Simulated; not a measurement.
**Molecular dynamics of Ga8CuAs8**

Input:

```yaml
crystal:
  lattice:
    - [0.0, 5.6537, 5.6537]
    - [5.6537, 0.0, 5.6537]
    - [5.6537, 5.6537, 0.0]
  atoms:
    - { symbol: Ga, position: [0.00195297, -0.00213933, 0.00195777] }
    - { symbol: As, position: [0.12406808, 0.12751096, 0.1240572] }
    - { symbol: Ga, position: [0.0020896, -0.00200617, 0.49797649] }
    - { symbol: As, position: [0.12784491, 0.12391958, 0.62389739] }
    - { symbol: Ga, position: [-0.00015262, 0.49985202, -0.00017692] }
    - { symbol: As, position: [0.12395026, 0.62395265, 0.12393761] }
    - { symbol: Ga, position: [0.00195876, 0.50195782, 0.49784903] }
    - { symbol: As, position: [0.1240744, 0.62407648, 0.62748099] }
    - { symbol: Ga, position: [0.4979854, -0.00201182, 0.00209046] }
    - { symbol: As, position: [0.62388368, 0.12388728, 0.12791948] }
    - { symbol: Ga, position: [0.50042091, 0.00040766, 0.50049036] }
    - { symbol: As, position: [0.62468136, 0.1246842, 0.62466662] }
    - { symbol: Ga, position: [0.49785882, 0.50195298, 0.00195872] }
    - { symbol: As, position: [0.62750616, 0.62407118, 0.12405824] }
    - { symbol: Ga, position: [0.49799213, 0.50208945, 0.49797758] }
    - { symbol: As, position: [0.62392221, 0.62783063, 0.62390361] }
    - { symbol: Cu, position: [0.75215546, 0.25208775, 0.75250786] }
basis:
  ecutwfc: 420.0
kpoints:
  mp_grid: { grid: [2, 2, 2] }
hamiltonian:
  xc: pbesol
  pseudopotentials: { kind: paw, paw: { folder: soft_1 } }
scf:
  occupations: { method: fermi_dirac, width: 0.05 }
  lower_state_search: "off"
md:
  timestep: 4.5
  n_steps: 100
  ensemble: nvt_langevin
  temperature: 600.0
  initial_velocities: maxwell_boltzmann
  seed: 607659
  friction: 0.01
```

Launched with:

```bash
$ dft run input.yaml --threads 2 --pin off --max-ram 5120MiB --backend cpu --events-out ev --progress --plain --runs-dir out
```

It starts from a partly relaxed structure (largest force component 0.07 eV/Å).

Output, in part (one step line in 2):

```
md step     0: t =     0.00 fs  T =   564.7 K  F+E_penalty+E_count = -75040.60048458 eV  E_kin = 1.240896 eV  (11 SCF iters)
md step     2: t =     9.00 fs  T =   522.4 K  F+E_penalty+E_count = -75040.48051565 eV  E_kin = 1.148025 eV  (11 SCF iters)
md step     4: t =    18.00 fs  T =   455.1 K  F+E_penalty+E_count = -75040.23853687 eV  E_kin = 1.000145 eV  (10 SCF iters)
md step     6: t =    27.00 fs  T =   370.0 K  F+E_penalty+E_count = -75040.00952551 eV  E_kin = 0.813114 eV  (7 SCF iters)
md step     8: t =    36.00 fs  T =   294.8 K  F+E_penalty+E_count = -75039.92394702 eV  E_kin = 0.647805 eV  (7 SCF iters)
md step    10: t =    45.00 fs  T =   346.8 K  F+E_penalty+E_count = -75039.96529223 eV  E_kin = 0.762106 eV  (8 SCF iters)
md step    12: t =    54.00 fs  T =   455.6 K  F+E_penalty+E_count = -75040.06083281 eV  E_kin = 1.001184 eV  (7 SCF iters)
md step    14: t =    63.00 fs  T =   487.0 K  F+E_penalty+E_count = -75040.10281005 eV  E_kin = 1.070216 eV  (7 SCF iters)
md step    16: t =    72.00 fs  T =   390.4 K  F+E_penalty+E_count = -75040.03194959 eV  E_kin = 0.857792 eV  (6 SCF iters)
md step    18: t =    81.00 fs  T =   354.4 K  F+E_penalty+E_count = -75039.90108205 eV  E_kin = 0.778747 eV  (7 SCF iters)
md step    20: t =    90.00 fs  T =   380.8 K  F+E_penalty+E_count = -75039.76822488 eV  E_kin = 0.836767 eV  (9 SCF iters)
md step    22: t =    99.00 fs  T =   358.6 K  F+E_penalty+E_count = -75039.66394820 eV  E_kin = 0.787918 eV  (6 SCF iters)
md step    24: t =   108.00 fs  T =   354.3 K  F+E_penalty+E_count = -75039.59051335 eV  E_kin = 0.778474 eV  (7 SCF iters)
md step    26: t =   117.00 fs  T =   388.2 K  F+E_penalty+E_count = -75039.59204590 eV  E_kin = 0.852951 eV  (7 SCF iters)
md step    28: t =   126.00 fs  T =   519.4 K  F+E_penalty+E_count = -75039.60744755 eV  E_kin = 1.141274 eV  (7 SCF iters)
md step    30: t =   135.00 fs  T =   532.8 K  F+E_penalty+E_count = -75039.53393943 eV  E_kin = 1.170891 eV  (8 SCF iters)
md step    32: t =   144.00 fs  T =   619.8 K  F+E_penalty+E_count = -75039.44084253 eV  E_kin = 1.361880 eV  (6 SCF iters)
md step    34: t =   153.00 fs  T =   582.5 K  F+E_penalty+E_count = -75039.41347757 eV  E_kin = 1.280051 eV  (7 SCF iters)
md step    36: t =   162.00 fs  T =   654.5 K  F+E_penalty+E_count = -75039.43190978 eV  E_kin = 1.438251 eV  (6 SCF iters)
md step    38: t =   171.00 fs  T =   682.4 K  F+E_penalty+E_count = -75039.45215938 eV  E_kin = 1.499574 eV  (7 SCF iters)
md step    40: t =   180.00 fs  T =   715.5 K  F+E_penalty+E_count = -75039.33543231 eV  E_kin = 1.572235 eV  (8 SCF iters)
md step    42: t =   189.00 fs  T =   675.6 K  F+E_penalty+E_count = -75039.21481618 eV  E_kin = 1.484474 eV  (6 SCF iters)
md step    44: t =   198.00 fs  T =   720.6 K  F+E_penalty+E_count = -75039.14247552 eV  E_kin = 1.583406 eV  (8 SCF iters)
md step    46: t =   207.00 fs  T =   662.5 K  F+E_penalty+E_count = -75039.09513056 eV  E_kin = 1.455790 eV  (8 SCF iters)
md step    48: t =   216.00 fs  T =   636.6 K  F+E_penalty+E_count = -75039.08759403 eV  E_kin = 1.398968 eV  (7 SCF iters)
md step    50: t =   225.00 fs  T =   626.6 K  F+E_penalty+E_count = -75039.19405678 eV  E_kin = 1.376857 eV  (9 SCF iters)
md step    52: t =   234.00 fs  T =   697.0 K  F+E_penalty+E_count = -75039.23419833 eV  E_kin = 1.531607 eV  (6 SCF iters)
md step    54: t =   243.00 fs  T =   641.1 K  F+E_penalty+E_count = -75039.15928156 eV  E_kin = 1.408851 eV  (8 SCF iters)
md step    56: t =   252.00 fs  T =   641.6 K  F+E_penalty+E_count = -75038.97989397 eV  E_kin = 1.409895 eV  (6 SCF iters)
md step    58: t =   261.00 fs  T =   592.4 K  F+E_penalty+E_count = -75038.80677501 eV  E_kin = 1.301819 eV  (7 SCF iters)
md step    60: t =   270.00 fs  T =   605.7 K  F+E_penalty+E_count = -75038.62940196 eV  E_kin = 1.330905 eV  (9 SCF iters)
md step    62: t =   279.00 fs  T =   525.1 K  F+E_penalty+E_count = -75038.52995275 eV  E_kin = 1.153798 eV  (8 SCF iters)
md step    64: t =   288.00 fs  T =   585.4 K  F+E_penalty+E_count = -75038.58144408 eV  E_kin = 1.286409 eV  (6 SCF iters)
md step    66: t =   297.00 fs  T =   645.3 K  F+E_penalty+E_count = -75038.74314127 eV  E_kin = 1.418065 eV  (7 SCF iters)
md step    68: t =   306.00 fs  T =   797.3 K  F+E_penalty+E_count = -75038.99710204 eV  E_kin = 1.751979 eV  (7 SCF iters)
md step    70: t =   315.00 fs  T =   786.5 K  F+E_penalty+E_count = -75039.22891605 eV  E_kin = 1.728168 eV  (9 SCF iters)
md step    72: t =   324.00 fs  T =   815.1 K  F+E_penalty+E_count = -75039.30414730 eV  E_kin = 1.791040 eV  (6 SCF iters)
md step    74: t =   333.00 fs  T =   735.8 K  F+E_penalty+E_count = -75039.19037044 eV  E_kin = 1.616772 eV  (7 SCF iters)
md step    76: t =   342.00 fs  T =   630.1 K  F+E_penalty+E_count = -75038.99228038 eV  E_kin = 1.384534 eV  (7 SCF iters)
md step    78: t =   351.00 fs  T =   548.7 K  F+E_penalty+E_count = -75038.86719290 eV  E_kin = 1.205709 eV  (7 SCF iters)
md step    80: t =   360.00 fs  T =   575.9 K  F+E_penalty+E_count = -75038.97449962 eV  E_kin = 1.265538 eV  (9 SCF iters)
md step    82: t =   369.00 fs  T =   857.4 K  F+E_penalty+E_count = -75039.22914157 eV  E_kin = 1.884051 eV  (6 SCF iters)
md step    84: t =   378.00 fs  T =   835.1 K  F+E_penalty+E_count = -75039.43544000 eV  E_kin = 1.835084 eV  (7 SCF iters)
md step    86: t =   387.00 fs  T =   884.6 K  F+E_penalty+E_count = -75039.49402381 eV  E_kin = 1.943878 eV  (6 SCF iters)
md step    88: t =   396.00 fs  T =   719.6 K  F+E_penalty+E_count = -75039.36234967 eV  E_kin = 1.581176 eV  (7 SCF iters)
md step    90: t =   405.00 fs  T =   707.4 K  F+E_penalty+E_count = -75039.19451653 eV  E_kin = 1.554426 eV  (8 SCF iters)
md step    92: t =   414.00 fs  T =   646.1 K  F+E_penalty+E_count = -75039.12692271 eV  E_kin = 1.419849 eV  (6 SCF iters)
md step    94: t =   423.00 fs  T =   516.2 K  F+E_penalty+E_count = -75039.14158234 eV  E_kin = 1.134416 eV  (7 SCF iters)
md step    96: t =   432.00 fs  T =   622.8 K  F+E_penalty+E_count = -75039.24394324 eV  E_kin = 1.368455 eV  (7 SCF iters)
md step    98: t =   441.00 fs  T =   610.4 K  F+E_penalty+E_count = -75039.45040915 eV  E_kin = 1.341310 eV  (7 SCF iters)
md step   100: t =   450.00 fs  T =   715.9 K  F+E_penalty+E_count = -75039.67263767 eV  E_kin = 1.573098 eV  (9 SCF iters)
```

All steps were run. The mean temperature of the second half is 13 % above the set value. A run of 0.45 ps of so small a system gives no equilibrium averages. Limits of this set-up: coarse k mesh, odd electron count without spin, PAW files made for another functional, a small cell, in which the defect meets its images, a typed lattice constant that wasn't relaxed here.

Mean squared displacements from the first frame to the last, about the centre of mass: Ga 0.14 Å², As 0.09 Å², Cu 0.35 Å².

Last frame:

```xyz
17
Lattice="0.0000 5.6537 5.6537 5.6537 0.0000 5.6537 5.6537 5.6537 0.0000" Properties=species:S:1:pos:R:3
Ga -0.058 -0.084 0.373
As 1.277 1.414 1.750
Ga 2.488 2.394 -0.088
As 4.142 3.877 1.276
Ga 2.595 -0.074 3.230
As 4.205 1.323 4.543
Ga 5.427 2.852 3.114
As 6.959 4.080 4.414
Ga 0.023 3.027 3.150
As 1.585 4.326 4.792
Ga 2.579 5.134 2.662
As 4.008 6.719 4.292
Ga 3.195 2.797 6.066
As 4.342 4.399 7.380
Ga 5.676 5.659 5.824
As 7.091 7.148 7.401
Cu 5.693 7.929 5.520
```

Run time: 25 min on 2 threads of Arm Neoverse V1, on a shared host, peak memory 1.3 GiB.
